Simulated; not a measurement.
# FeCo3: how settings move the results, part 2 of 2

Aim, for FeCo3: see how the k-point mesh shifted by half a step moves the results.

DFT PBE, scalar-relativistic, plane waves, PAW.

### 5 K-point mesh shifted by half a step: 10×10×10

input.yaml reads:

```yaml
crystal:
  lattice:
    - [3.53570262, 0.0, 0.0]
    - [0.0, 3.53570262, 0.0]
    - [0.0, 0.0, 3.53570262]
  atoms:
    - { symbol: Fe, position: [0.0, 0.0, 0.0], spin: 2.88 }
    - { symbol: Co, position: [0.5, 0.5, 0.0], spin: 1.85 }
    - { symbol: Co, position: [0.5, 0.0, 0.5], spin: 1.85 }
    - { symbol: Co, position: [0.0, 0.5, 0.5], spin: 1.85 }
basis:
  ecutwfc: 420
kpoints:
  mp_grid: { grid: [10, 10, 10], shift: [0.5, 0.5, 0.5] }
hamiltonian:
  xc: pbe
scf:
  occupations: { method: gaussian, width: 0.1 }
output:
  forces: true
  stress: true
  eigenvalues: true
  populations: true
magnetization:
  spin_polarized: true
```

Launch:

```sh
dft run input.yaml --threads 1 --pin off --max-ram 2560MiB --backend cpu --events-out ev --progress --plain --runs-dir out
```

The log of the run:

```text
Warning: RAYON_NUM_THREADS=1 ignored (pool sized by the plan → 1); use --threads N
Engine: dft, aarch64-unknown-linux-gnu
Pseudopotentials: kind: paw
Pseudopotential: Fe, paw, valence charge 16, recommended cutoff 420 eV (normal), Fe.paw
Pseudopotential: Co, paw, valence charge 17, recommended cutoff 420 eV (normal), Co.paw
Functional definition: PBE
  parameter kappa = 0.804
  parameter beta = 0.06672455060314922
  exchange = pbe_x(kappa = kappa, mu = beta*pi^2/3)
  correlation = pbe_c(beta = beta)
Crystal: 4 atoms, lattice volume = 44.201 Å³
Basis set: ecut = 420 eV, 847 PW (Γ), exchange–correlation on 48×48×48 points (8 copies of the dense FFT grid, shifted against one another)
Bands: 46, of which v1, the nominal top of the filled ones, is band 34 counted from 1 (33 counted from 0)
Symmetry: 48 space group operations
Space group: Pm-3m (ITA 221), of the structure as read, at distance tolerance 3.5e-5 Å
Magnetic group: BNS 221.92 (UNI 1594), of the structure as read, at distance tolerance 3.5e-5 Å
k-points: 35 of 1000
Non-local potential: Fe, projectors of the file, l = 0: 3, l = 1: 2, l = 2: 3, l = 3: 1
Non-local potential: Co, projectors of the file, l = 0: 3, l = 1: 2, l = 2: 3, l = 3: 1
PAW form: soft (Blöchl's): semilocal exchange-correlation on the pseudo side does not see the compensation charge
PAW one-centre angular grid: Fe, 590 points (default); XC on 64 Gauss nodes
PAW one-centre angular grid: Co, 590 points (default); XC on 64 Gauss nodes
Initial density: superposition of atomic densities (chi_scale 0.1, normalization cell)
Starting moments: Σ|m| = 8.43 μB on 4 of 4 sites
Initial wavefunctions: pseudopotential atomic-orbital guess
Functional: x = pbe(κ = 0.804, μ = 0.2195149727645171), c = pbe(β = 0.06672455060314922)
SCF iter   1: F=—  HF=-19857.870457 eV  |F-HF|=—  |Δ(HF+E_count)|=         —  Δρ=8.31e-2 (↑5.67e-2 ↓8.31e-2)  dr2=4.65e0  dr2_m=2.67e-1  M=7.451 μB ∫|m|=7.671 μB  β_m=0.30  ethr=3.10e-3  ⟨swp⟩=5.4  Hψ=10301  notcnv=0  defer=83
Mixer restart at iter 1: flushing history
preconditioner: auto → Kerker (q_TF=auto, 2.924 Å⁻¹)  [metal: Δε(μ)=0.010 eV  Ē_g=8.766 eV  σ=0.100 eV  W_gap=0.05  n_scr=18 (ndim 8)  ℏωp=33.0 eV  f_vac=0.000  D(μ)=4.47/eV (n_scr^D=56)]
spin=Collinear: Kerker preconditioning applied to the charge; magnetization (m = ρ↑ − ρ↓) channel mixes plain (no charge-response kernel on spin).
SCF iter   2: F=—  HF=-19856.400559 eV  |F-HF|=—  |Δ(HF+E_count)|=    1.47e0  Δρ=3.84e-2 (↑1.48e-2 ↓3.84e-2)  dr2=3.46e-1  dr2_m=2.36e-1  M=7.702 μB ∫|m|=8.000 μB  β_m=0.35  ethr=3.10e-3  ⟨swp⟩=2.3  Hψ=5220  notcnv=0  defer=314
SCF iter   3: F=—  HF=-19857.469870 eV  |F-HF|=—  |Δ(HF+E_count)|=    1.07e0  Δρ=1.91e-2 (↑1.91e-2 ↓1.49e-2)  dr2=4.13e-2  dr2_m=9.21e-2  M=7.640 μB ∫|m|=8.019 μB  β_m=0.58  ethr=5.16e-4  ⟨swp⟩=2.0  Hψ=3829  notcnv=0  defer=314
SCF iter   4: F=—  HF=-19858.597527 eV  |F-HF|=—  |Δ(HF+E_count)|=    1.13e0  Δρ=1.69e-2 (↑1.69e-2 ↓1.12e-2)  dr2=1.57e-1  dr2_m=1.99e-2  M=7.510 μB ∫|m|=7.988 μB  β_m=0.79  ethr=6.16e-5  ⟨swp⟩=2.0  Hψ=6206  notcnv=0  defer=314
SCF iter   5: F=—  HF=-19858.902963 eV  |F-HF|=—  |Δ(HF+E_count)|=   3.05e-1  Δρ=1.11e-2 (↑1.11e-2 ↓5.02e-3)  dr2=6.32e-2  dr2_m=7.76e-3  M=7.449 μB ∫|m|=7.988 μB  β_m=0.60  ethr=6.16e-5  ⟨swp⟩=2.0  Hψ=6366  notcnv=0  defer=314
SCF iter   6: F=—  HF=-19858.904102 eV  |F-HF|=—  |Δ(HF+E_count)|=   1.14e-3  Δρ=4.09e-3 (↑4.09e-3 ↓2.55e-3)  dr2=3.88e-3  dr2_m=3.54e-3  M=7.440 μB ∫|m|=7.985 μB  β_m=0.80  ethr=6.16e-5  ⟨swp⟩=2.0  Hψ=5521  notcnv=0  defer=314
SCF iter   7: F=—  HF=-19858.906042 eV  |F-HF|=—  |Δ(HF+E_count)|=   1.94e-3  Δρ=1.66e-3 (↑7.90e-4 ↓1.66e-3)  dr2=1.21e-3  dr2_m=4.34e-4  M=7.440 μB ∫|m|=8.002 μB  β_m=0.73  ethr=5.79e-6  ⟨swp⟩=2.1  Hψ=5001  notcnv=0  defer=314
SCF iter   8: F=—  HF=-19858.905885 eV  |F-HF|=—  |Δ(HF+E_count)|=   1.57e-4  Δρ=3.81e-4 (↑2.59e-4 ↓3.81e-4)  dr2=1.32e-4  dr2_m=1.28e-5  M=7.441 μB ∫|m|=7.998 μB  β_m=0.86  ethr=1.81e-6  ⟨swp⟩=1.9  Hψ=3493  notcnv=0  defer=314
SCF iter   9: F=—  HF=-19858.905966 eV  |F-HF|=—  |Δ(HF+E_count)|=   8.11e-5  Δρ=2.35e-4 (↑1.46e-4 ↓2.35e-4)  dr2=3.15e-5  dr2_m=4.53e-6  M=7.440 μB ∫|m|=7.999 μB  β_m=0.93  ethr=1.97e-7  ⟨swp⟩=2.0  Hψ=4365  notcnv=0  defer=314
SCF iter  10: F=—  HF=-19858.905973 eV  |F-HF|=—  |Δ(HF+E_count)|=   7.21e-6  Δρ=1.60e-4 (↑1.60e-4 ↓8.62e-5)  dr2=1.49e-5  dr2_m=7.91e-7  M=7.439 μB ∫|m|=7.999 μB  β_m=0.97  ethr=4.70e-8  ⟨swp⟩=2.1  Hψ=4236  notcnv=0  defer=314
SCF iter  11: F=—  HF=-19858.905971 eV  |F-HF|=—  |Δ(HF+E_count)|=   2.42e-6  Δρ=3.60e-5 (↑2.49e-5 ↓3.60e-5)  dr2=1.09e-6  dr2_m=4.48e-8  M=7.440 μB ∫|m|=7.999 μB  β_m=0.98  ethr=2.22e-8  ⟨swp⟩=2.0  Hψ=4740  notcnv=0  defer=314
SCF iter  12: F=—  HF=-19858.905971 eV  |F-HF|=—  |Δ(HF+E_count)|=   9.99e-8  Δρ=2.02e-5 (↑5.82e-6 ↓2.02e-5)  dr2=2.19e-7  dr2_m=2.36e-8  M=7.440 μB ∫|m|=7.999 μB  β_m=0.99  ethr=1.63e-9  ⟨swp⟩=2.0  Hψ=4199  notcnv=0  defer=314
SCF iter  13: F=—  HF=-19858.905971 eV  |F-HF|=—  |Δ(HF+E_count)|=   4.75e-9  Δρ=2.33e-6 (↑1.62e-6 ↓2.33e-6)  dr2=3.67e-9  dr2_m=2.59e-10  M=7.440 μB ∫|m|=7.999 μB  β_m=1.00  ethr=3.27e-10  ⟨swp⟩=1.7  Hψ=3853  notcnv=0  defer=314
SCF iter  14: F=-19858.905971 eV  HF=-19858.905971 eV  |F-HF|=3.60e-9  |Δ(HF+E_count)|=  5.13e-10  Δρ=1.90e-6 (↑1.24e-6 ↓1.90e-6)  dr2=3.45e-9  dr2_m=1.01e-10  M=7.440 μB ∫|m|=7.999 μB  ethr=5.47e-12  ⟨swp⟩=6.2  Hψ=12299  notcnv=0
SCF 1 converged in 14 iterations: F = -19858.905971 eV  dr2 = 3.45e-9
SCF converged after 14 iterations
Magnetization: 7.4395 μB (37.2198 up, 29.7802 down)
Absolute magnetization: 8.0009 μB (∫|ρ↑−ρ↓|, with the PAW one-centre terms)
Spin contamination: 0.1300 ħ² per cell (⟨S²⟩ above its minimum at these occupations)
Per-site moments (μB) at R_I (Å): [(2.6193008367599173, 1.0312992107801802), (1.6869512194660277, 1.0312992107801802), (1.6869512194660283, 1.0312992107801802), (1.6869512194660274, 1.0312992107801802)]
Free energy (F): -19858.905971 eV
Harris-Foulkes:  -19858.905971 eV  (|F-HF|=3.60e-9)
Internal energy: -19858.889536 eV  (E = F + TS)
E sigma→0 (E₀):  -19858.897753 eV
Entropy (-TS):   -0.016435 eV (-4.109 meV/atom)
Fermi energy:    18.580430 eV
--- Per-component energies (eV) ---
  E_band       = -950.888493
  E_kinetic    = 1710.589112
  E_local      = -10616.132987  (includes V_loc(G=0)·N_el)
  E_nonlocal   = 1582.695324
  E_hartree    = 4452.572108
  E_xc         = -594.651212
  E_vxc        = -767.013802  (∫ρ·V_xc dr)
  E_paw        = -5912.915749  (= ΣΔE_a)
  E_vpaw       = -1766.172747  (= ΣTr[D̂ρ^β])
  E_aug_tail   = 0.001042  (compensation charges beyond the density's cutoff)
  E_ewald      = -10481.047173
  E_smearing   = -0.016435  (= −TS)
  E_closure    = 0.000000  (closes the sum)
  Σ components = -19858.905971   (vs F -19858.905971, Δ=0.00e0)
--- Forces (eV/Å), atoms counted from 1 ---
  atom   1  Fe    -0.00000000     0.00000000     0.00000000
  atom   2  Co     0.00000000     0.00000000     0.00000000
  atom   3  Co     0.00000000    -0.00000000     0.00000000
  atom   4  Co     0.00000000     0.00000000    -0.00000000
  max |Σ_I F_I| component: 1.74e-28 eV/Å
--- Stress (GPa, compression-positive) ---
        1.693896       0.000000       0.000000
       -0.000000       1.693896       0.000000
        0.000000       0.000000       1.693896
  P = ⅓ Tr σ = 1.6939 GPa (16.939 kbar)
--- Band table (eV; the first three rows and the last of 70) ---
  k-point 0 ↑: bands = ["-77.4495", "-77.4002", "-77.4002", "-69.7925", "-40.8069", "-40.8018", "-40.8018", "-40.6329", "-40.6329", "-40.6296", "-40.5972", "-40.5929", "-40.5929", "-35.8332", "-35.8329", "-35.8329", "9.7268", "13.3230", "13.3230", "13.4475", "14.0518", "14.0518", "14.0542", "15.9655", "16.0194", "16.0194", "16.9838", "16.9838", "17.7055", "17.7927", "17.7927", "17.9842", "17.9842", "18.1134", "18.1588", "18.3015", "18.3015", "21.1010", "21.1010", "21.1167", "28.3200", "28.3200", "28.4300", "32.5333", "32.5333", "32.7891"]
  k-point 1 ↑: bands = ["-77.4474", "-77.4023", "-77.4001", "-69.7925", "-40.8051", "-40.7967", "-40.7900", "-40.6372", "-40.6348", "-40.6277", "-40.6068", "-40.5958", "-40.5953", "-35.8346", "-35.8333", "-35.8332", "9.9877", "13.3933", "13.4610", "13.5655", "14.1377", "14.1521", "14.1547", "15.8688", "16.0927", "16.0963", "16.8916", "17.0253", "17.4907", "17.5018", "17.6184", "17.6869", "17.7184", "17.8924", "18.0770", "18.1451", "18.3130", "20.0189", "21.8353", "21.8416", "28.3789", "28.4377", "29.8657", "31.2471", "31.3569", "32.9226"]
  k-point 2 ↑: bands = ["-77.4434", "-77.4062", "-77.4001", "-69.7925", "-40.7980", "-40.7879", "-40.7724", "-40.6434", "-40.6405", "-40.6265", "-40.6206", "-40.6011", "-40.6000", "-35.8368", "-35.8338", "-35.8337", "10.4949", "13.4435", "13.7084", "13.8045", "14.3029", "14.3524", "14.3557", "15.6761", "16.2423", "16.2476", "16.7336", "16.8209", "16.8230", "17.1045", "17.3923", "17.4548", "17.5007", "17.5830", "17.8917", "18.1095", "18.3152", "18.7128", "22.9114", "22.9145", "28.4867", "28.5092", "29.8310", "29.9302", "31.9981", "32.0700"]
  k-point 34 ↓: bands = ["-75.3502", "-75.3488", "-75.3488", "-66.7280", "-38.8660", "-38.7487", "-38.7484", "-38.7484", "-38.5910", "-38.5910", "-38.5603", "-38.5603", "-38.5599", "-32.8449", "-32.8445", "-32.8445", "14.3383", "14.4661", "14.4661", "14.5342", "17.5317", "17.5317", "17.5772", "17.6183", "17.7335", "17.7335", "17.8827", "17.8827", "17.9754", "18.1105", "18.1105", "18.1805", "19.8470", "19.9539", "19.9539", "20.2741", "20.2741", "20.5103", "20.5323", "20.5323", "25.9533", "25.9533", "26.1086", "26.4899", "39.1427", "39.1427"]
--- Löwdin populations: 4 sites ---
  site symbol       q [e]    m [muB]
     0     Fe     15.7882     2.6660
     1     Co     16.7709     1.6796
     2     Co     16.7709     1.6796
     3     Co     16.7709     1.6796
  spilling = 0.013422 (of n_electrons = 67.000000)
```

It took 12 s on 1 thread of Arm Neoverse V2, shared host; peak memory 0.47 GiB.

Read-out: -4964.7244 eV/atom at zero smearing, pressure 1.69 GPa and no gap on the mesh. Site moments in spheres: Fe +2.62, Co +1.69 (×3) μB; cell moment 7.44 μB.

### 6 Summary: the k-point mesh shifted by half a step

ΔE: energy per atom at zero smearing, less that of the base run (12×12×12 mesh through Γ, Gaussian smearing of 0.1 eV). Pressure is positive in compression.

| shifted mesh | ΔE (meV/atom) | pressure (GPa) | cell moment (μB) | irreducible points | SCF cycles | CPU time |
| --- | --- | --- | --- | --- | --- | --- |
| 6×6×6 | 1.94 | 1.59 | 7.39 | 10 | 14 | 4.7 s |
| 8×8×8 | -2.70 | 0.99 | 7.30 | 20 | 12 | 7.4 s |
| 10×10×10 | -2.05 | 1.69 | 7.44 | 35 | 14 | 12 s |

The times were taken beside other jobs on the same host; read them as orders of magnitude.

### 7 What came out

What follows sums up all 2 parts.

```
                                                 quantity                    value
largest energy shift, k-point mesh shifted by half a step  -2.70 meV/atom at 8×8×8
```

In words: The densest shifted mesh lands 2.05 meV/atom from the base run. The cell's moment varies from 7.30 to 7.44 μB over the series.
